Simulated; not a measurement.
# Rb2NaBiBr6: scans of the energy surface, part 2 of 4

This session takes Rb2NaBiBr6 and sets out to relax the cell, compute the harmonic modes and push the atoms along a low mode and relax.

DFT PBEsol, scalar-relativistic, plane waves, PAW.

**3. The relaxation**

input.yaml reads:

```yaml
crystal:
  lattice:
    - [0.0, 5.778543, 5.778543]
    - [5.778543, 0.0, 5.778543]
    - [5.778543, 5.778543, 0.0]
  atoms:
    - { symbol: Rb, position: [0.75, 0.75, 0.75] }
    - { symbol: Rb, position: [0.25, 0.25, 0.25] }
    - { symbol: Na, position: [0.5, 0.5, 0.5] }
    - { symbol: Bi, position: [0.0, 0.0, 0.0] }
    - { symbol: Br, position: [0.752171, 0.247829, 0.247829] }
    - { symbol: Br, position: [0.247829, 0.247829, 0.752171] }
    - { symbol: Br, position: [0.247829, 0.752171, 0.752171] }
    - { symbol: Br, position: [0.247829, 0.752171, 0.247829] }
    - { symbol: Br, position: [0.752171, 0.247829, 0.752171] }
    - { symbol: Br, position: [0.752171, 0.752171, 0.247829] }
basis:
  ecutwfc: 420
kpoints:
  mp_grid: { grid: [4, 4, 4] }
hamiltonian:
  xc: pbesol
scf:
  occupations: { method: gaussian, width: 0.02 }
output:
  forces: true
  stress: true
  eigenvalues: true
  write_density: true
  write_potential: true
  elf: true
  volumetric_format: npy
relax:
  adjacent_minimum: "off"
  f_tol: 0.005
  max_steps: 80
  cell: { stress_tol: 0.05 }
```

The run is started by

```bash
$ dft run input.yaml --threads 2 --pin off --max-ram 5120MiB --backend cpu --events-out ev --progress --plain --runs-dir out
```

Log:

```text
Warning: RAYON_NUM_THREADS=2 ignored (pool sized by the plan → 2); use --threads N
Engine: dft, x86_64-unknown-linux-gnu
Pseudopotentials: kind: paw
Pseudopotential: Rb, paw, valence charge 9, recommended cutoff 420 eV (normal), Rb.paw
Pseudopotential: Na, paw, valence charge 9, recommended cutoff 420 eV (normal), Na.paw
Pseudopotential: Bi, paw, valence charge 15, recommended cutoff 420 eV (normal), Bi.paw
Pseudopotential: Br, paw, valence charge 7, recommended cutoff 420 eV (normal), Br.paw
Functional definition: PBEsol
  exchange = pbesol_x
  correlation = pbesol_c
Crystal: 10 atoms, lattice volume = 385.909 Å³
Basis set: ecut = 420 eV, 7631 PW (Γ), exchange–correlation on 120×120×120 points (8 copies of the dense FFT grid, shifted against one another)
Bands: 52, of which v1, the nominal top of the filled ones, is band 42 counted from 1 (41 counted from 0)
Symmetry: 48 space group operations
Space group: Fm-3m (ITA 225), of the structure as read, at distance tolerance 7.3e-5 Å
k-points: 8 of 64
Non-local potential: Rb, projectors of the file, l = 0: 3, l = 1: 2, l = 2: 2
Non-local potential: Na, projectors of the file, l = 0: 3, l = 1: 2, l = 2: 1
Non-local potential: Bi, projectors of the file, l = 0: 2, l = 1: 2, l = 2: 2, l = 3: 2
Non-local potential: Br, projectors of the file, l = 0: 2, l = 1: 2, l = 2: 2
PAW form: soft (Blöchl's): semilocal exchange-correlation on the pseudo side does not see the compensation charge
PAW frozen core: Rb, regenerated for the run's functional, and the local potential with it (the file was generated under x = pbe(κ = 0.804, μ = 0.2195149727645171), c = pbe(β = 0.06672455060314922))
PAW frozen core: Na, regenerated for the run's functional, and the local potential with it (the file was generated under x = pbe(κ = 0.804, μ = 0.2195149727645171), c = pbe(β = 0.06672455060314922))
PAW frozen core: Bi, regenerated for the run's functional, and the local potential with it (the file was generated under x = pbe(κ = 0.804, μ = 0.2195149727645171), c = pbe(β = 0.06672455060314922))
PAW frozen core: Br, regenerated for the run's functional, and the local potential with it (the file was generated under x = pbe(κ = 0.804, μ = 0.2195149727645171), c = pbe(β = 0.06672455060314922))
PAW one-centre angular grid: Rb, 110 points (default); XC on 64 Gauss nodes
PAW one-centre angular grid: Na, 110 points (default); XC on 64 Gauss nodes
PAW one-centre angular grid: Bi, 590 points (default); XC on 64 Gauss nodes
PAW one-centre angular grid: Br, 110 points (default); XC on 64 Gauss nodes
Initial density: superposition of atomic densities (neutral atoms: chi_scale 0, normalization atom), corrected by the library's trained network
Initial wavefunctions: pseudopotential atomic-orbital guess
Functional: x = pbesol(κ = 0.804, μ = 0.12345679012345678), c = pbesol(β = 0.046)
SCF iter   1: F=—  HF=-36583.608341 eV  |F-HF|=—  |Δ(HF+E_count)|=         —  Δρ=1.54e-3  dr2=1.31e-2  ethr=1.77e-3  ⟨swp⟩=15.2  Hψ=2383  notcnv=0  defer=3
preconditioner: auto → Resta (q_TF=auto, 2.116 Å⁻¹)  ε∞=2.8  [insulator: Δε(μ)=2.940 eV  Ē_g=11.025 eV  σ=0.020 eV  W_gap=1.00  n_scr=58 (ndim 8)  ℏωp=14.9 eV  f_vac=0.069  D(μ)=0.00/eV (n_scr^D=0)  ε∞_Penn≈2.8]
SCF iter   2: F=—  HF=-36583.607767 eV  |F-HF|=—  |Δ(HF+E_count)|=   5.74e-4  Δρ=8.09e-4  dr2=3.05e-3  ethr=1.56e-5  ⟨swp⟩=3.2  Hψ=886  notcnv=0  defer=42
SCF iter   3: F=—  HF=-36583.607830 eV  |F-HF|=—  |Δ(HF+E_count)|=   6.29e-5  Δρ=2.36e-4  dr2=1.66e-4  ethr=3.63e-6  ⟨swp⟩=2.0  Hψ=748  notcnv=0  defer=42
SCF iter   4: F=—  HF=-36583.607845 eV  |F-HF|=—  |Δ(HF+E_count)|=   1.54e-5  Δρ=7.80e-5  dr2=2.44e-5  ethr=1.98e-7  ⟨swp⟩=2.0  Hψ=695  notcnv=0  defer=42
SCF iter   5: F=—  HF=-36583.607807 eV  |F-HF|=—  |Δ(HF+E_count)|=   3.79e-5  Δρ=2.17e-5  dr2=2.35e-6  ethr=2.91e-8  ⟨swp⟩=2.0  Hψ=510  notcnv=0  defer=42
SCF iter   6: F=-36583.607810 eV  HF=-36583.607810 eV  |F-HF|=1.14e-7  |Δ(HF+E_count)|=   2.65e-6  Δρ=4.29e-6  dr2=7.82e-8  ethr=1.19e-10  ⟨swp⟩=19.5  Hψ=3855  notcnv=0
SCF 1 converged in 6 iterations: F = -36583.607810 eV  dr2 = 7.82e-8
relax step   1: F+E_penalty+E_count = -36583.60781003 eV  Δ(F+E_penalty+E_count) = +0.000e0 eV  max|allowed force component| = 1.279e-1 eV/Å  Δτ_max = 0.0000 Å  P = -1.063 GPa  Ω = 385.909 Å³  (6 SCF iters, dr2 threshold 1.00e-7 eV, accepted)
Crystal: 10 atoms, lattice volume = 374.786 Å³
Basis set: ecut = 420 eV, 7391 PW (Γ), exchange–correlation on 120×120×120 points (8 copies of the dense FFT grid, shifted against one another)
Initial density: handed on by an earlier stage of this run
Initial wavefunctions: those handed on with the density
iter 1 solved again at ethr=6.56e-6 eV; its pass at ethr=3.10e-3 eV (dr2=5.51e-3 eV) is discarded
SCF iter   1: F=—  HF=-36583.660331 eV  |F-HF|=—  |Δ(HF+E_count)|=         —  Δρ=7.96e-4  dr2=5.30e-3  ethr=6.56e-6  ⟨swp⟩=3.8  Hψ=2341  notcnv=0  defer=1
preconditioner: auto → Resta (q_TF=auto, 2.126 Å⁻¹)  ε∞=2.8  [insulator: Δε(μ)=3.000 eV  Ē_g=11.141 eV  σ=0.020 eV  W_gap=1.00  n_scr=58 (ndim 8)  ℏωp=15.1 eV  f_vac=0.055  D(μ)=0.00/eV (n_scr^D=0)  ε∞_Penn≈2.8]
SCF iter   2: F=—  HF=-36583.658513 eV  |F-HF|=—  |Δ(HF+E_count)|=   1.82e-3  Δρ=4.26e-4  dr2=1.38e-3  ethr=6.31e-6  ⟨swp⟩=3.0  Hψ=773  notcnv=0
SCF iter   3: F=—  HF=-36583.657912 eV  |F-HF|=—  |Δ(HF+E_count)|=   6.02e-4  Δρ=1.07e-4  dr2=9.11e-5  ethr=1.65e-6  ⟨swp⟩=3.2  Hψ=706  notcnv=0
SCF iter   4: F=—  HF=-36583.657833 eV  |F-HF|=—  |Δ(HF+E_count)|=   7.89e-5  Δρ=2.96e-5  dr2=3.68e-6  ethr=1.08e-7  ⟨swp⟩=2.0  Hψ=618  notcnv=0
SCF iter   5: F=-36583.657835 eV  HF=-36583.657835 eV  |F-HF|=5.96e-8  |Δ(HF+E_count)|=   2.19e-6  Δρ=8.99e-6  dr2=4.53e-7  ethr=1.19e-9  ⟨swp⟩=16.4  Hψ=4289  notcnv=0
SCF 2 converged in 5 iterations: F = -36583.657835 eV  dr2 = 4.53e-7
relax step   2: F+E_penalty+E_count = -36583.65783485 eV  Δ(F+E_penalty+E_count) = -5.002e-2 eV  max|allowed force component| = 1.344e-1 eV/Å  Δτ_max = 0.0161 Å  P = -0.330 GPa  Ω = 374.786 Å³  energy of the carried Pulay correction = +7.477e-4 eV  (5 SCF iters, dr2 threshold 1.00e-6 eV, accepted)
Crystal: 10 atoms, lattice volume = 362.376 Å³
Basis set: ecut = 420 eV, 7119 PW (Γ), exchange–correlation on 120×120×120 points (8 copies of the dense FFT grid, shifted against one another)
iter 1 solved again at ethr=7.99e-6 eV; its pass at ethr=3.10e-3 eV (dr2=6.71e-3 eV) is discarded
SCF iter   1: F=—  HF=-36583.689379 eV  |F-HF|=—  |Δ(HF+E_count)|=         —  Δρ=9.15e-4  dr2=6.74e-3  ethr=7.99e-6  ⟨swp⟩=4.4  Hψ=2338  notcnv=0
preconditioner: auto → Resta (q_TF=auto, 2.138 Å⁻¹)  ε∞=2.9  [insulator: Δε(μ)=3.000 eV  Ē_g=11.193 eV  σ=0.020 eV  W_gap=1.00  n_scr=58 (ndim 8)  ℏωp=15.4 eV  f_vac=0.047  D(μ)=0.00/eV (n_scr^D=0)  ε∞_Penn≈2.9]
SCF iter   2: F=—  HF=-36583.687252 eV  |F-HF|=—  |Δ(HF+E_count)|=   2.13e-3  Δρ=4.99e-4  dr2=1.76e-3  ethr=7.99e-6  ⟨swp⟩=2.2  Hψ=635  notcnv=0
SCF iter   3: F=—  HF=-36583.686517 eV  |F-HF|=—  |Δ(HF+E_count)|=   7.35e-4  Δρ=1.34e-4  dr2=1.33e-4  ethr=2.10e-6  ⟨swp⟩=3.4  Hψ=758  notcnv=0
SCF iter   4: F=—  HF=-36583.686391 eV  |F-HF|=—  |Δ(HF+E_count)|=   1.25e-4  Δρ=3.99e-5  dr2=7.50e-6  ethr=1.58e-7  ⟨swp⟩=2.0  Hψ=716  notcnv=0
SCF iter   5: F=-36583.686393 eV  HF=-36583.686392 eV  |F-HF|=2.69e-7  |Δ(HF+E_count)|=   1.19e-6  Δρ=1.20e-5  dr2=6.83e-7  ethr=1.19e-9  ⟨swp⟩=18.6  Hψ=4397  notcnv=0
SCF 3 converged in 5 iterations: F = -36583.686393 eV  dr2 = 6.83e-7
relax step   3: F+E_penalty+E_count = -36583.68639262 eV  Δ(F+E_penalty+E_count) = -2.856e-2 eV  max|allowed force component| = 2.055e-2 eV/Å  Δτ_max = 0.0314 Å  P = +0.013 GPa  Ω = 362.376 Å³  energy of the carried Pulay correction = +1.608e-3 eV  (5 SCF iters, dr2 threshold 1.00e-6 eV, accepted)
Crystal: 10 atoms, lattice volume = 362.029 Å³
iter 1 solved again at ethr=1.48e-8 eV; its pass at ethr=3.10e-3 eV (dr2=1.24e-5 eV) is discarded
SCF iter   1: F=—  HF=-36583.686563 eV  |F-HF|=—  |Δ(HF+E_count)|=         —  Δρ=5.64e-5  dr2=1.20e-5  ethr=1.48e-8  ⟨swp⟩=4.0  Hψ=2053  notcnv=0
preconditioner: auto → Resta (q_TF=auto, 2.139 Å⁻¹)  ε∞=2.9  [insulator: Δε(μ)=3.002 eV  Ē_g=11.197 eV  σ=0.020 eV  W_gap=1.00  n_scr=58 (ndim 8)  ℏωp=15.4 eV  f_vac=0.047  D(μ)=0.00/eV (n_scr^D=0)  ε∞_Penn≈2.9]
SCF iter   2: F=—  HF=-36583.686570 eV  |F-HF|=—  |Δ(HF+E_count)|=   6.56e-6  Δρ=3.02e-5  dr2=3.05e-6  ethr=1.42e-8  ⟨swp⟩=2.2  Hψ=749  notcnv=0
SCF iter   3: F=—  HF=-36583.686569 eV  |F-HF|=—  |Δ(HF+E_count)|=   7.47e-7  Δρ=6.25e-6  dr2=3.09e-7  ethr=3.63e-9  ⟨swp⟩=2.2  Hψ=583  notcnv=0
SCF iter   4: F=-36583.686569 eV  HF=-36583.686569 eV  |F-HF|=1.61e-9  |Δ(HF+E_count)|=   2.10e-8  Δρ=1.91e-6  dr2=2.21e-8  ethr=3.14e-11  ⟨swp⟩=11.2  Hψ=3518  notcnv=0
SCF 4 converged in 4 iterations: F = -36583.686569 eV  dr2 = 2.21e-8
relax step   4: F+E_penalty+E_count = -36583.68656881 eV  Δ(F+E_penalty+E_count) = -1.762e-4 eV  max|allowed force component| = 1.548e-3 eV/Å  Δτ_max = 0.0030 Å  P = -0.000 GPa  Ω = 362.029 Å³  energy of the carried Pulay correction = +1.633e-3 eV  (4 SCF iters, dr2 threshold 2.64e-8 eV, accepted)
Basis set: ecut = 420 eV, 7119 PW (Γ), exchange–correlation on 108×108×108 points (8 copies of the dense FFT grid, shifted against one another)
Initial wavefunctions: pseudopotential atomic-orbital guess (no wavefunctions were taken with the density)
iter 1 solved again at ethr=7.70e-7 eV; its pass at ethr=3.10e-3 eV (dr2=6.46e-4 eV) is discarded
SCF iter   1: F=—  HF=-36583.684864 eV  |F-HF|=—  |Δ(HF+E_count)|=         —  Δρ=4.08e-5  dr2=1.00e-6  ethr=7.70e-7  ⟨swp⟩=4.5  Hψ=3735  notcnv=0
eigensolver tolerance schedule: the retry pair's looser diagonalisation over-reported the residual by 642.41 of it (diagonalisation noise at 0.19 of the residual, at the tolerance the schedule requests for it); recorded, not acted on — ethr = c·dr2/N_el stays at c = 1.0e-1
SCF iter   2: F=—  HF=-36583.684779 eV  |F-HF|=—  |Δ(HF+E_count)|=   8.42e-5  Δρ=2.06e-5  dr2=2.44e-7  ethr=1.20e-9  ⟨swp⟩=3.0  Hψ=888  notcnv=0
SCF iter   3: F=—  HF=-36583.684780 eV  |F-HF|=—  |Δ(HF+E_count)|=   7.29e-7  Δρ=3.43e-6  dr2=2.47e-8  ethr=2.91e-10  ⟨swp⟩=2.0  Hψ=592  notcnv=0
SCF iter   4: F=—  HF=-36583.684780 eV  |F-HF|=—  |Δ(HF+E_count)|=   1.01e-8  Δρ=5.69e-7  dr2=6.80e-10  ethr=2.94e-11  ⟨swp⟩=2.1  Hψ=611  notcnv=0
SCF iter   5: F=-36583.684780 eV  HF=-36583.684780 eV  |F-HF|=5.82e-11  |Δ(HF+E_count)|=  4.29e-10  Δρ=1.38e-7  dr2=9.08e-11  ethr=1.00e-12  ⟨swp⟩=11.9  Hψ=2574  notcnv=0
SCF 5 converged in 5 iterations: F = -36583.684780 eV  dr2 = 9.08e-11
relax step   5: F+E_penalty+E_count = -36583.68478001 eV  Δ(F+E_penalty+E_count) = +1.789e-3 eV  max|allowed force component| = 1.418e-3 eV/Å  Δτ_max = 0.0000 Å  P = +0.002 GPa  Ω = 362.029 Å³  stress off target by 1.65e-3 GPa  SCF on the basis re-selected at this cell (its energy is not comparable with the rows above)  (5 SCF iters)
basis re-selected at this cell: Δ(F+E_penalty+E_count) = +1.789e-3 eV, ΔP = +0.002 GPa vs the last step (what re-selecting the basis moved, of the pressure what is left beyond the Pulay correction that the steps carried, after the strain that the cell walked since its last selection, with what the two solves' SCF thresholds leave and, on support functions, any second-order correction that the steps lacked; it is no measure of the basis error at this ecutwfc). The dense FFT grid was sized anew with the basis: this SCF ran on 54×54×54 points, the steps before it on 60×60×60, so part of this shift can come from that change (see relax.cell in the input reference). This SCF's stress stands 1.65e-3 GPa from its target on what of the cell is left free (relax.cell.stress_tol is 5.00e-2 GPa) and its largest allowed force component is 1.42e-3 eV/Å (relax.f_tol is 5.00e-3 eV/Å): within both
SCF converged after 5 iterations
Free energy (F): -36583.684780 eV
Harris-Foulkes:  -36583.684780 eV  (|F-HF|=5.82e-11)
Internal energy: -36583.684780 eV  (E = F + TS)
E sigma→0 (E₀):  -36583.684780 eV
Fermi energy:    3.558782 eV
--- Per-component energies (eV) ---
  E_band       = -719.698581
  E_kinetic    = 1608.272129
  E_local      = -6232.572523  (includes V_loc(G=0)·N_el)
  E_nonlocal   = 1453.368153
  E_hartree    = 2007.203913
  E_xc         = -2018.269552
  E_vxc        = -1091.327589  (∫ρ·V_xc dr)
  E_paw        = -29117.769926  (= ΣΔE_a)
  E_vpaw       = -471.846158  (= ΣTr[D̂ρ^β])
  E_aug_tail   = -0.000429  (compensation charges beyond the density's cutoff)
  E_ewald      = -4284.861955
  E_core_change = 0.945409  (= ΣΔE_core)
  E_smearing   = -0.000000  (= −TS)
  E_closure    = 0.000000  (closes the sum)
  Σ components = -36583.684780   (vs F -36583.684780, Δ=0.00e0)
--- Forces (eV/Å), atoms counted from 1 ---
  atom   1  Rb     0.00000000    -0.00000000    -0.00000000
  atom   2  Rb     0.00000000    -0.00000000     0.00000000
  atom   3  Na     0.00000000    -0.00000000    -0.00000000
  atom   4  Bi    -0.00000000     0.00000000     0.00000000
  atom   5  Br    -0.00141818     0.00000000     0.00000000
  atom   6  Br     0.00000000    -0.00000000    -0.00141818
  atom   7  Br     0.00141818    -0.00000000    -0.00000000
  atom   8  Br     0.00000000    -0.00141818     0.00000000
  atom   9  Br    -0.00000000     0.00141818    -0.00000000
  atom  10  Br    -0.00000000    -0.00000000     0.00141818
  max |Σ_I F_I| component: 1.25e-17 eV/Å
--- Stress (GPa, compression-positive) ---
        0.001646      -0.000000      -0.000000
       -0.000000       0.001646      -0.000000
       -0.000000      -0.000000       0.001646
  P = ⅓ Tr σ = 0.0016 GPa (0.016 kbar)
--- Band table (eV; the first three rows and the last of 8) ---
  k-point 0: bands = ["-47.6959", "-23.3255", "-23.3247", "-20.0549", "-20.0549", "-20.0134", "-20.0134", "-20.0134", "-19.7922", "-19.7922", "-19.7922", "-11.7371", "-11.0850", "-11.0850", "-11.0850", "-10.8687", "-10.8687", "-7.4075", "-7.4075", "-7.4075", "-7.3926", "-7.3926", "-7.3926", "-7.3876", "-1.1688", "-1.1688", "-1.1688", "0.2368", "0.2368", "0.2368", "0.8375", "1.0709", "1.0709", "1.2647", "1.2647", "1.2647", "1.3902", "1.3902", "1.3902", "1.8592", "1.8592", "1.8592", "5.5356", "5.5356", "5.5356", "6.0677", "7.4058", "7.9340", "7.9340", "8.5655", "8.5655", "8.5655"]
  k-point 1: bands = ["-47.6959", "-23.3254", "-23.3248", "-20.0550", "-20.0550", "-20.0134", "-20.0134", "-20.0134", "-19.7922", "-19.7921", "-19.7921", "-11.6977", "-11.1471", "-11.0663", "-11.0663", "-10.8908", "-10.8908", "-7.4036", "-7.4030", "-7.4030", "-7.3930", "-7.3923", "-7.3923", "-7.3285", "-1.3438", "-1.0283", "-1.0283", "0.2497", "0.3344", "0.3344", "0.7416", "0.8274", "0.8274", "1.0996", "1.0996", "1.3421", "1.4283", "1.4283", "1.5860", "1.7083", "1.7083", "1.7634", "5.3001", "5.9333", "5.9333", "6.5790", "7.7151", "8.2395", "8.2395", "8.7589", "8.9174", "8.9174"]
  k-point 2: bands = ["-47.6959", "-23.3251", "-23.3251", "-20.0550", "-20.0550", "-20.0134", "-20.0134", "-20.0134", "-19.7922", "-19.7921", "-19.7921", "-11.6480", "-11.2189", "-11.0411", "-11.0411", "-10.9193", "-10.9193", "-7.4010", "-7.3953", "-7.3953", "-7.3952", "-7.3952", "-7.3834", "-7.2778", "-1.4947", "-0.8425", "-0.8425", "0.3027", "0.3961", "0.3961", "0.5524", "0.7371", "0.7371", "0.7670", "0.7670", "1.4886", "1.4886", "1.5131", "1.5705", "1.5705", "1.5741", "1.8434", "5.0596", "6.3359", "6.3359", "7.4661", "7.6211", "8.7548", "8.7548", "8.9337", "8.9337", "9.0515"]
  k-point 7: bands = ["-47.6959", "-23.3251", "-23.3251", "-20.0550", "-20.0550", "-20.0134", "-20.0134", "-20.0134", "-19.7922", "-19.7922", "-19.7921", "-11.6263", "-11.1511", "-11.0926", "-11.0926", "-10.9429", "-10.9003", "-7.4071", "-7.3909", "-7.3909", "-7.3872", "-7.3870", "-7.3869", "-7.2511", "-1.1527", "-0.9863", "-0.9863", "0.2903", "0.2903", "0.3002", "0.5277", "0.8890", "0.8890", "0.9215", "1.0570", "1.1458", "1.1458", "1.2140", "1.2565", "1.5864", "1.5864", "2.0579", "5.8982", "6.1560", "6.1560", "8.2352", "8.2352", "8.5334", "8.6700", "9.4354", "9.4354", "9.6015"]
--- Relaxed structure (4 steps of the walk, 4 accepted, 1 SCFs on fresh bases) ---
  F+E_penalty+E_count = -36583.68478001 eV   max|allowed force component| = 1.418e-3 eV/Å   (the final SCF, on the basis selected at the relaxed cell)
  cell:  # Å, volume = 362.0293 Å³
    - [-9.314976997637249e-34, 5.656805415775731, 5.656805415775731]
    - [5.656805415775731, -3.694144723849302e-34, 5.656805415775731]
    - [5.656805415775731, 5.656805415775731, -9.442361298459639e-34]
  atoms:
    - { symbol: Rb, position: [0.75, 0.75, 0.75] }
    - { symbol: Rb, position: [0.25, 0.25, 0.25] }
    - { symbol: Na, position: [0.5, 0.5, 0.5] }
    - { symbol: Bi, position: [6.154117267540381e-19, 1.501004211595108e-20, -1.9513054750737837e-19] }
    - { symbol: Br, position: [0.7505917093015749, 0.24940829069842507, 0.24940829069842507] }
    - { symbol: Br, position: [0.24940829069842507, 0.24940829069842507, 0.7505917093015749] }
    - { symbol: Br, position: [0.24940829069842518, 0.7505917093015748, 0.7505917093015748] }
    - { symbol: Br, position: [0.24940829069842507, 0.7505917093015749, 0.24940829069842507] }
    - { symbol: Br, position: [0.7505917093015748, 0.24940829069842518, 0.7505917093015748] }
    - { symbol: Br, position: [0.7505917093015748, 0.7505917093015748, 0.24940829069842518] }
```

Wall time 27 s (2 threads of Intel Xeon Platinum 8259CL at 2.50GHz (Skylake/Cascade Lake), shared host); peak memory 0.82 GiB.

Step by step:

| step | energy from step 1 (eV/cell) | largest force component (eV/Å) | pressure (GPa) | volume (Å³) |
| --- | --- | --- | --- | --- |
| 1 | 0.0000 | 0.1279 | -1.06 | 385.91 |
| 2 | -0.0500 | 0.1344 | -0.33 | 374.79 |
| 3 | -0.0786 | 0.0206 | 0.01 | 362.38 |
| 4 | -0.0788 | 0.0015 | 0.00 | 362.03 |
| 5 | -0.0770 | 0.0014 | 0.00 | 362.03 |

Step 1 is the start. Step 5 repeats the geometry before it on a plane-wave basis chosen anew for that cell, so its energy need not be comparable with the rows above.

Lengths and angles in the start's conventional setting:

|  | before | after | change |
| --- | --- | --- | --- |
| a (Å) | 11.557 | 11.314 | -2.1 % |
| b (Å) | 11.557 | 11.314 | -2.1 % |
| c (Å) | 11.557 | 11.314 | -2.1 % |
| volume (Å³/atom) | 38.59 | 36.20 | -6.2 % |
| shortest distance (Å) | 2.864 | 2.822 | -1.5 % |
| space group (0.01 Å) | Fm-3m | Fm-3m | same |

Forces and stress were held to the start's 48 operations: a distortion of lower symmetry was not tested.

Axes a, b and c in the maps are those of this run's conventional cell (a, b, c = 11.314, 11.314, 11.314 Å).

Density in a lattice plane of the grid's cell (edges 11.31 and 11.31 Å, at 0.000 of the third edge), which holds Na and Bi and Br.

Ten even steps from ' ' (0.01 e/Å³) to '@' (20.70 e/Å³):
```
::..                    ..                    ..
                                                
                                                
                                                
                                                
                                                
                                                
                                                
..                    ..::..                    
@@--                  ::--::                  --
..                    ..::..                    
                                                
                                                
                                                
                                                
                                                
                                                
                                                
::..                    ..                    ..
--::                  --@@--                  ::
```
Columns run along the first of these edges and rows up along the second, over one cell in 24 and 20 even steps from the bottom left corner. Atoms in the plane (fractional): Na at (0.00, 0.50), Na at (0.50, 0.00), Bi at (0.00, 0.00), Bi at (0.50, 0.50), Br at (0.25, 0.00), Br at (0.75, 0.50), Br at (0.00, 0.25), Br at (0.50, 0.75), Br at (0.25, 0.50), Br at (0.75, 1.00), Br at (0.00, 0.75), Br at (0.50, 0.25).

ELF in the same plane.

Values, 12 rows by 12 columns:
```
0.41 0.23 0.61 0.88 0.69 0.02 0.11 0.02 0.69 0.88 0.62 0.23
0.81 0.61 0.04 0.25 0.03 0.69 0.85 0.69 0.03 0.25 0.04 0.62
0.03 0.88 0.25 0.00 0.25 0.88 0.03 0.88 0.25 0.00 0.25 0.88
0.85 0.69 0.03 0.25 0.04 0.61 0.81 0.62 0.04 0.25 0.03 0.69
0.11 0.02 0.69 0.88 0.61 0.23 0.41 0.23 0.62 0.88 0.69 0.02
0.13 0.11 0.85 0.03 0.81 0.41 0.61 0.41 0.81 0.03 0.85 0.11
0.11 0.02 0.69 0.88 0.62 0.23 0.41 0.23 0.61 0.88 0.69 0.02
0.85 0.69 0.03 0.25 0.04 0.62 0.81 0.61 0.04 0.25 0.03 0.69
0.03 0.88 0.25 0.00 0.25 0.88 0.03 0.88 0.25 0.00 0.25 0.88
0.81 0.62 0.04 0.25 0.03 0.69 0.85 0.69 0.03 0.25 0.04 0.61
0.41 0.23 0.62 0.88 0.69 0.02 0.11 0.02 0.69 0.88 0.61 0.23
0.61 0.41 0.81 0.03 0.85 0.11 0.13 0.11 0.85 0.03 0.81 0.41
```
Columns run along the first of these edges and rows up along the second, over one cell in 12 and 12 even steps from the bottom left corner. Atoms in the plane (fractional): Na at (0.00, 0.50), Na at (0.50, 0.00), Bi at (0.00, 0.00), Bi at (0.50, 0.50), Br at (0.25, 0.00), Br at (0.75, 0.50), Br at (0.00, 0.25), Br at (0.50, 0.75), Br at (0.25, 0.50), Br at (0.75, 1.00), Br at (0.00, 0.75), Br at (0.50, 0.25).

Both are smooth fields of the valence electrons: close to the nuclei they are not physical.

Outside the cores ELF peaks at 0.90 in the shell around Br, 0.9 Å from Br.

(Part 2 of 4 ends here.)
